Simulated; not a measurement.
# CO on Si (110), part 3 of 4

This session takes Si and sets out to adsorb CO from several starts and take the binding apart.

DFT PBE+D3(BJ), scalar-relativistic, plane waves, PAW. Earlier steps stand in the parts before.

### Step 4. The lowest end once more, with its density

input.yaml reads:

```yaml
crystal:
  lattice:
    - [7.6671877225, 0.0, 0.0]
    - [0.0, 5.4215204312, 0.0]
    - [0.0, 0.0, 26.386612949]
  atoms:
    - { symbol: Si, position: [0.25, 0.0, 0.3673765245] }
    - { symbol: Si, position: [0.75, 0.0, 0.3673765245] }
    - { symbol: Si, position: [0.5, 0.25, 0.3673765245] }
    - { symbol: Si, position: [0.0, 0.25, 0.3673765245] }
    - { symbol: Si, position: [0.5, 0.5, 0.4400193049] }
    - { symbol: Si, position: [0.0, 0.5, 0.4400193049] }
    - { symbol: Si, position: [0.75, 0.75, 0.4400193049] }
    - { symbol: Si, position: [0.25, 0.75, 0.4400193049] }
    - { symbol: Si, position: [0.748841277, -0.0061061333, 0.5134477194] }
    - { symbol: Si, position: [0.2509750531, -0.0064371444, 0.5135623568] }
    - { symbol: Si, position: [-7.55526e-05, 0.2369491355, 0.5098252002] }
    - { symbol: Si, position: [0.4998597035, 0.2405795528, 0.51228558] }
    - { symbol: Si, position: [-0.0006964193, 0.5406878149, 0.5724797424] }
    - { symbol: Si, position: [0.4994272099, 0.5806293557, 0.5662994284] }
    - { symbol: Si, position: [0.2506690914, 0.7907611229, 0.5937134539] }
    - { symbol: Si, position: [0.7480864334, 0.791363837, 0.5935571782] }
    - { symbol: Cl, position: [0.2503852296, 0.8634047967, 0.2946721595] }
    - { symbol: Cl, position: [0.7496723603, 0.8635237495, 0.2946577473] }
    - { symbol: Cl, position: [0.5000714284, 0.399323733, 0.2960448379] }
    - { symbol: Cl, position: [6.03e-07, 0.3980750328, 0.2958407271] }
    - { symbol: C, position: [-0.0022605753, 1.362171524, 0.6326135613] }
    - { symbol: O, position: [-0.0036403821, 1.2862861046, 0.673261417] }
basis:
  ecutwfc: 420
kpoints:
  mp_grid: { grid: [2, 3, 1] }
hamiltonian:
  xc: pbe
  dispersion: d3bj
scf:
  occupations: { method: gaussian, width: 0.05 }
output:
  forces: true
  eigenvalues: true
  write_density: true
  volumetric_format: npy
efield:
  axis: 3
  dipole_correction: true
  ramp_width: 0.04
```

On the command line:

```bash
> dft run input.yaml --threads 4 --pin off --max-ram 10240MiB --backend cpu --events-out ev --progress --plain --runs-dir out
```

What it wrote:

```text
[... 43 lines left out ...]
SCF 1 converged in 10 iterations: F = -15313.774635 eV  dr2 = 7.86e-8
SCF converged after 10 iterations
Free energy (F): -15313.774635 eV
Harris-Foulkes:  -15313.774635 eV  (|F-HF|=6.40e-8)
Internal energy: -15313.774547 eV  (E = F + TS)
E sigma→0 (E₀):  -15313.774591 eV
Entropy (-TS):   -0.000089 eV (-0.004 meV/atom)
Fermi energy:    -0.802253 eV
Dipole field:    D = 0.035070 V/Å  (p = 0.212576 e·Å, saw-weighted, corrected)
Work function:   Φ+ = 4.6521 eV   Φ− = 5.5775 eV
Levels:          The Fermi level and band energies are counted from a zero that moves with the ramp; work functions are not
--- Per-component energies (eV) ---
  E_band       = -716.286190
  E_kinetic    = 1548.775210
  E_local      = -35068.860763  (includes V_loc(G=0)·N_el)
  E_nonlocal   = 607.526633
  E_hartree    = 16821.052208
  E_xc         = -1428.187919
  E_vxc        = -1382.097205  (∫ρ·V_xc dr)
  E_paw        = -11097.209315  (= ΣΔE_a)
  E_vpaw       = -67.538416  (= ΣTr[D̂ρ^β])
  E_aug_tail   = 0.002901  (compensation charges beyond the density's cutoff)
  E_efield     = 0.003728  (sawtooth field / dipole correction)
  E_vefield    = 3.807362  (∫n·V_field dr)
  E_ewald      = 13308.238789
  E_disp       = -5.116018  (pairwise vdW)
  E_smearing   = -0.000089  (= −TS)
  E_closure    = -0.000000  (closes the sum)
  Σ components = -15313.774635   (vs F -15313.774635, Δ=0.00e0)
--- Forces (eV/Å), atoms counted from 1 ---
  atom   1  Si    -0.03351769     0.55093101     0.13567879
  atom   2  Si     0.03334887     0.54762552     0.13301370
  atom   3  Si    -0.00054896    -0.61648701     0.19350233
  atom   4  Si    -0.00023953    -0.50302899     0.21350721
  atom   5  Si    -0.00398912     0.22327440    -0.08181689
  atom   6  Si     0.00208270     0.22024283    -0.37454603
  atom   7  Si    -0.03141281    -0.21536079    -0.11473689
  atom   8  Si     0.02862537    -0.21048167    -0.10645058
  atom   9  Si     0.00177392     0.00030660     0.00852406
  atom  10  Si    -0.00256394    -0.00321505     0.00240287
  atom  11  Si     0.00172054    -0.00691998    -0.00886380
  atom  12  Si    -0.00125727     0.01350350     0.00052126
  atom  13  Si     0.00142275     0.00080008     0.01240829
  atom  14  Si    -0.00609824    -0.00895333    -0.00773230
  atom  15  Si    -0.00336704     0.00174705    -0.00269061
  atom  16  Si     0.00885342     0.00252896    -0.00135024
  atom  17  Cl    -0.00000620    -0.00056038     0.00001270
  atom  18  Cl    -0.00018370    -0.00093926     0.00077794
  atom  19  Cl    -0.00019273     0.00104259    -0.00087196
  atom  20  Cl    -0.00000347     0.00254844    -0.00192919
  atom  21  C      0.00192233     0.00076674     0.02100522
  atom  22  O      0.00363146     0.00065626    -0.02032923
  max |Σ_I F_I| component: 3.66e-5 eV/Å
--- Band table (eV) ---
  k-point 0: bands = ["-25.7243", "-16.9633", "-16.4638", "-16.4180", "-16.1184", "-12.8400", "-12.1696", "-11.1166", "-10.5161", "-10.4111", "-9.9103", "-9.5471", "-9.2807", "-9.0817", "-8.6131", "-8.4798", "-8.4510", "-8.2356", "-7.7963", "-7.3853", "-7.0526", "-6.6456", "-6.3191", "-6.0715", "-5.5298", "-5.4279", "-5.3666", "-5.3625", "-4.7899", "-4.5612", "-4.5451", "-4.4518", "-4.3708", "-4.2451", "-4.2428", "-4.1583", "-4.0291", "-3.5060", "-3.4310", "-3.2141", "-3.1421", "-2.8916", "-2.6590", "-2.5718", "-2.5551", "-2.4088", "-2.2499", "-1.6539", "-1.4659", "-1.4571", "-0.9102", "-0.6943", "-0.0097", "0.1525", "0.2707", "0.5107", "0.7212", "0.8212", "0.8884", "1.4645", "1.4668", "1.8740", "1.9366", "2.1114", "2.2177", "2.2919", "2.4748", "2.7772", "2.9654", "3.1241", "3.3140", "3.4724", "3.6330"]
  k-point 1: bands = ["-25.7242", "-16.7761", "-16.4583", "-16.4113", "-16.3512", "-12.6009", "-11.9046", "-10.9200", "-10.5985", "-10.3184", "-10.2203", "-10.0969", "-9.4708", "-9.1414", "-8.7164", "-8.4915", "-8.4753", "-7.9633", "-7.7964", "-7.5617", "-7.3338", "-7.1729", "-6.8848", "-6.1197", "-5.5384", "-5.5372", "-5.3019", "-5.2239", "-5.1182", "-4.9013", "-4.5447", "-4.1713", "-4.0378", "-3.9632", "-3.6655", "-3.5278", "-3.4334", "-3.3654", "-3.2352", "-3.1369", "-3.1191", "-2.9505", "-2.7636", "-2.4989", "-2.4516", "-2.2193", "-2.2120", "-1.9723", "-1.5012", "-1.3856", "-1.2510", "-0.5356", "0.2970", "0.4847", "0.5272", "0.8391", "1.1513", "1.2886", "1.3997", "1.4438", "1.5725", "1.7787", "1.9996", "2.3286", "2.5431", "2.5667", "2.8572", "2.9136", "3.1773", "3.1938", "3.4118", "3.4598", "3.6800"]
  k-point 2: bands = ["-25.7243", "-16.8095", "-16.7811", "-16.1972", "-16.1768", "-12.6652", "-12.0496", "-11.7012", "-10.7891", "-10.4994", "-9.6803", "-9.3411", "-8.9732", "-8.7652", "-8.6868", "-8.5109", "-8.3869", "-8.3223", "-7.9707", "-7.5709", "-7.0911", "-6.1405", "-5.8939", "-5.7117", "-5.6098", "-5.2906", "-5.2734", "-5.1272", "-5.0945", "-4.8917", "-4.7948", "-4.4849", "-4.3064", "-4.0714", "-4.0389", "-3.8949", "-3.8712", "-3.7500", "-3.7370", "-3.4219", "-3.3479", "-3.3198", "-3.2815", "-3.0978", "-2.7778", "-2.2680", "-2.2658", "-2.2053", "-2.1333", "-1.7634", "-1.5457", "-0.0942", "-0.0775", "0.1670", "0.7618", "0.8794", "1.1580", "1.2396", "1.3663", "1.8961", "2.0458", "2.2011", "2.4015", "2.4905", "2.6146", "3.0037", "3.0420", "3.2411", "3.3597", "3.3645", "3.6720", "3.6976", "3.8500"]
  k-point 3: bands = ["-25.7242", "-16.6683", "-16.6393", "-16.3567", "-16.3363", "-12.5318", "-11.5986", "-11.3789", "-10.4822", "-10.4024", "-10.2723", "-10.1802", "-9.7943", "-9.6510", "-8.5139", "-8.4664", "-8.4413", "-7.6381", "-7.5274", "-7.0930", "-7.0145", "-6.6220", "-6.2492", "-5.7579", "-5.6511", "-5.4226", "-5.4009", "-5.3430", "-5.1760", "-4.8346", "-4.7447", "-4.4846", "-4.4057", "-4.2869", "-4.1507", "-3.9648", "-3.8556", "-3.7228", "-3.6098", "-3.2426", "-3.2239", "-2.8297", "-2.7741", "-2.7355", "-2.6242", "-2.3737", "-2.3180", "-2.0978", "-1.9383", "-1.4511", "-1.4348", "-0.1822", "0.3121", "0.3832", "1.2549", "1.2769", "1.4375", "1.6867", "1.6930", "1.9937", "2.2578", "2.3297", "2.5652", "2.6098", "2.8807", "3.1036", "3.3271", "3.3758", "3.4319", "3.6188", "3.7043", "3.8972", "3.9919"]
```

Run time: 8.7 s. Hardware: 4 threads of AMD EPYC 7R43 (Zen 3), shared host; peak memory 1.7 GiB.

Read from this run: gap on the mesh 0.22 eV (a mesh can miss band crossings, so it may be none); dipole along +c 0.213 e·Å per cell.

Density in a lattice plane of the grid's cell (edges 5.42 and 26.39 Å, at 0.000 of the third edge), which holds Si and Cl and C and O. It is the smooth density of the valence electrons, not physical close to the nuclei.

Values in e/Å³, 12 rows by 6 columns:
```
0.00 0.00 0.00 0.00 0.00 0.00
0.00 0.00 0.00 0.00 0.00 0.00
0.00 0.00 0.00 0.00 0.00 0.00
0.02 1.32 5.84 0.18 0.01 0.00
0.02 0.05 0.27 0.16 0.37 0.09
0.17 0.22 0.36 0.19 0.05 0.04
0.04 0.12 0.45 0.37 0.22 0.05
0.06 0.27 0.85 0.38 0.03 0.02
0.01 0.03 0.16 0.11 0.01 0.01
0.00 0.00 0.00 0.00 0.00 0.00
0.00 0.00 0.00 0.00 0.00 0.00
0.00 0.00 0.00 0.00 0.00 0.00
```
Columns run along the first of these edges and rows up along the second, over one cell in 6 and 12 even steps from the bottom left corner. Atoms in the plane (fractional): Si at (0.25, 0.37), Si at (0.50, 0.44), Si at (0.24, 0.51), Si at (0.54, 0.57), Cl at (0.40, 0.30), C at (0.36, 0.63), O at (0.29, 0.67).

[end of part 3 of 4]
